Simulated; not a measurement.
# SnH2Me(vinyl) (C3H8Sn): the relaxed shape and its frontier levels

What does SnH2Me(vinyl) (C3H8Sn) look like as a singlet, and where do its frontier electrons sit?

The runs use an electronic-structure code, Gaussian basis; RKS PBE0-D4/def2-TZVP.

The runs, in order: a search for the lowest solution at PBE0-D4/def2-SVP; a single point at PBE0-D4/def2-TZVP.

4 further runs of the same task are left out: 4 set aside as unsound or not needed.

### 1 The relaxed structure

The singlet was relaxed beforehand with r2SCAN-D4/def2-SVP.

12 atoms, charge 0, spin multiplicity 1.

Atoms are counted from 1 here; the program's logs count them from 0.

Bond lengths: C1–Sn4 2.159 Å, C1–H7 1.100 Å, C1–H8 1.100 Å, C1–H9 1.100 Å, C2–C3 1.340 Å, C2–Sn4 2.146 Å, C2–H10 1.100 Å, C3–H11 1.098 Å, C3–H12 1.098 Å, Sn4–H5 1.720 Å, Sn4–H6 1.719 Å. Angles: Sn4–C1–H7 110.3°, Sn4–C1–H8 110.0°, Sn4–C1–H9 109.8°, H7–C1–H8 108.8°, H7–C1–H9 109.0°, H8–C1–H9 108.9°, C3–C2–Sn4 123.0°, C3–C2–H10 118.4°, Sn4–C2–H10 118.6°, C2–C3–H11 122.4°, C2–C3–H12 121.9°, H11–C3–H12 115.7°, C1–Sn4–C2 110.2°, C1–Sn4–H5 109.2°, C1–Sn4–H6 110.6°, C2–Sn4–H5 110.1°, C2–Sn4–H6 107.0°, H5–Sn4–H6 109.7°.

Geometry (Å):

```xyz
12

C    -0.2960    2.1315   -0.4136
C    -0.5278   -1.3468    0.1422
C     0.1079   -2.3907   -0.4075
Sn    0.4735    0.4617    0.7173
H     0.2391    0.7597    2.3951
H     2.1469    0.2331    0.3971
H     0.2168    3.0594   -0.1212
H    -1.3734    2.2475   -0.2259
H    -0.1380    1.9590   -1.4880
H    -1.6139   -1.4199    0.2987
H     1.1899   -2.3895   -0.5923
H    -0.4249   -3.3051   -0.7019
```

Sn takes a core potential in the def2 sets. No spin-orbit coupling is included.

Bonds by kind at the end (by distance):

| bond | count | shortest (Å) | longest (Å) |
| --- | --- | --- | --- |
| C–Sn | 2 | 2.146 | 2.159 |
| C–C | 1 | 1.340 | 1.340 |
| C–H | 6 | 1.098 | 1.100 |
| H–Sn | 2 | 1.719 | 1.720 |

### 2 Searching for the lowest solution, PBE0-D4/def2-SVP

start.molden holds the orbitals of an earlier run on this state, given as this run's starting guess.

Input file in.yaml:

```yaml
crystal:
  periodic: [false, false, false]
  atoms:
    - {symbol: C, position_ang: [-0.295967, 2.131545, -0.413591]}
    - {symbol: C, position_ang: [-0.527809, -1.346791, 0.142178]}
    - {symbol: C, position_ang: [0.107875, -2.390723, -0.407502]}
    - {symbol: Sn, position_ang: [0.473453, 0.461671, 0.717275]}
    - {symbol: H, position_ang: [0.239066, 0.759744, 2.395105]}
    - {symbol: H, position_ang: [2.146920, 0.233145, 0.397125]}
    - {symbol: H, position_ang: [0.216784, 3.059381, -0.121246]}
    - {symbol: H, position_ang: [-1.373436, 2.247500, -0.225879]}
    - {symbol: H, position_ang: [-0.138001, 1.958964, -1.488010]}
    - {symbol: H, position_ang: [-1.613872, -1.419889, 0.298679]}
    - {symbol: H, position_ang: [1.189910, -2.389464, -0.592280]}
    - {symbol: H, position_ang: [-0.424932, -3.305103, -0.701865]}
basis:
  gaussian: {orbitals: def2-SVP, initial_orbitals: start.molden}
hamiltonian: {xc: pbe0, dispersion: d4}
output: {orbitals: {seedname: orbitals}}
```

Run with:

```sh
$ dft run in.yaml --threads 2 --pin off --events-out ev --progress --plain --max-ram 4352MiB
```

Standard output:

```text
Functional definition: PBE0
  name "PBE0"
  cite "Adamo & Barone, J. Chem. Phys. 110, 6158 (1999) doi:10.1063/1.478522"
  cite "Perdew, Burke & Ernzerhof, Phys. Rev. Lett. 77, 3865 (1996) doi:10.1103/PhysRevLett.77.3865"
  parent pbe
  parameter a = 0.25
  parameter kappa = 0.804
  parameter beta = 0.06672455060314922
  exchange = (1 - a)*pbe_x(kappa = kappa, mu = beta*pi^2/3) + a*exact_x
  correlation = pbe_c(beta = beta)
1292 factors; their error is unknown
mean field evaluation 1: about -9065.0485 eV, gradient 3.4e0 eV
mean field evaluation 2: about -9065.0798 eV, gradient 2.7e-2 eV
mean field evaluation 4: about -9065.1395 eV, gradient 8.0e-5 eV
mean field evaluation 8: about -9065.0307 eV, gradient 3.9e0 eV
mean field evaluation 16: about -9065.1394 eV, gradient 3.3e-2 eV
mean field -9065.13945012 eV, -333.1377302196 hartree, gradient 7.9e-5 eV, S^2 0.000000; 1 other end points of the search recorded, 0 dependent functions left out
reference -9065.13948304 eV, -333.1377314295 hartree; 24, 24 occupied and 84, 84 virtual orbitals, 1292 factors
Total energy: -9065.33345013 eV, -333.1448595884 hartree
```

Wall time 1.7 s (2 threads of AMD EPYC 9R14, shared host).

Report: HOMO -7.61 eV, LUMO -0.09 eV.

### 3 Single point, PBE0-D4/def2-TZVP

Edit in.yaml of step 2 so:

```diff
@@ -16,4 +16,5 @@
 basis:
-  gaussian: {orbitals: def2-SVP, initial_orbitals: start.molden}
+  gaussian: {orbitals: def2-TZVP, initial_orbitals: start.molden}
 hamiltonian: {xc: pbe0, dispersion: d4}
+scf: {omitted_lower_state_checks: [starts]}
 output: {orbitals: {seedname: orbitals}}
```

The command is unchanged.

Standard output:

```text
Functional definition: PBE0
  name "PBE0"
  cite "Adamo & Barone, J. Chem. Phys. 110, 6158 (1999) doi:10.1063/1.478522"
  cite "Perdew, Burke & Ernzerhof, Phys. Rev. Lett. 77, 3865 (1996) doi:10.1103/PhysRevLett.77.3865"
  parent pbe
  parameter a = 0.25
  parameter kappa = 0.804
  parameter beta = 0.06672455060314922
  exchange = (1 - a)*pbe_x(kappa = kappa, mu = beta*pi^2/3) + a*exact_x
  correlation = pbe_c(beta = beta)
these checks for a lower state are left out or cut short: starts
1353 factors; their error is unknown
mean field evaluation 1: about -9067.1849 eV, gradient 7.8e1 eV
mean field evaluation 2: about -9068.8584 eV, gradient 1.8e0 eV
mean field evaluation 4: about -9068.9291 eV, gradient 4.2e-1 eV
mean field evaluation 8: about -9068.9293 eV, gradient 2.0e-5 eV
mean field -9068.92931724 eV, -333.2770052673 hartree, gradient 2.0e-5 eV, S^2 0.000000; 0 other end points of the search recorded, 0 dependent functions left out
reference -9068.92935673 eV, -333.2770067189 hartree; 24, 24 occupied and 167, 167 virtual orbitals, 1353 factors
Total energy: -9069.12332382 eV, -333.2841348779 hartree
Checks for a lower state left out: starts
```

Wall time 2.5 s (2 threads of AMD EPYC 9R14, shared host).

Report: HOMO -7.67 eV, LUMO -0.31 eV.

Mulliken charges, from this run's orbitals:

| atom | value (e) |
| --- | --- |
| C1 | -0.64 |
| C2 | -0.38 |
| C3 | -0.26 |
| Sn4 | 0.61 |
| H5 | -0.07 |
| H6 | -0.07 |
| H7 | 0.15 |
| H8 | 0.14 |
| H9 | 0.15 |
| H10 | 0.12 |
| H11 | 0.13 |
| H12 | 0.13 |

Largest Mayer bond orders: C2–C3 1.97; C1–H7 0.95; C1–H8 0.95; C1–H9 0.95; C3–H11 0.95; C3–H12 0.94; C2–H10 0.93; Sn4–H5 0.93; Sn4–H6 0.93; C1–Sn4 0.91.

### 4 Results

| quantity | value |
| --- | --- |
| point group | C1 |
| commonest bond, hydrogen aside | C–Sn, 2 of mean length 2.152 Å |
| HOMO, LUMO at PBE0-D4/def2-TZVP | -7.67, -0.31 eV |

No usable vibrations, so a minimum isn't proven. The point group is read from a loosely relaxed geometry; soft torsions can leave it below the true symmetry.
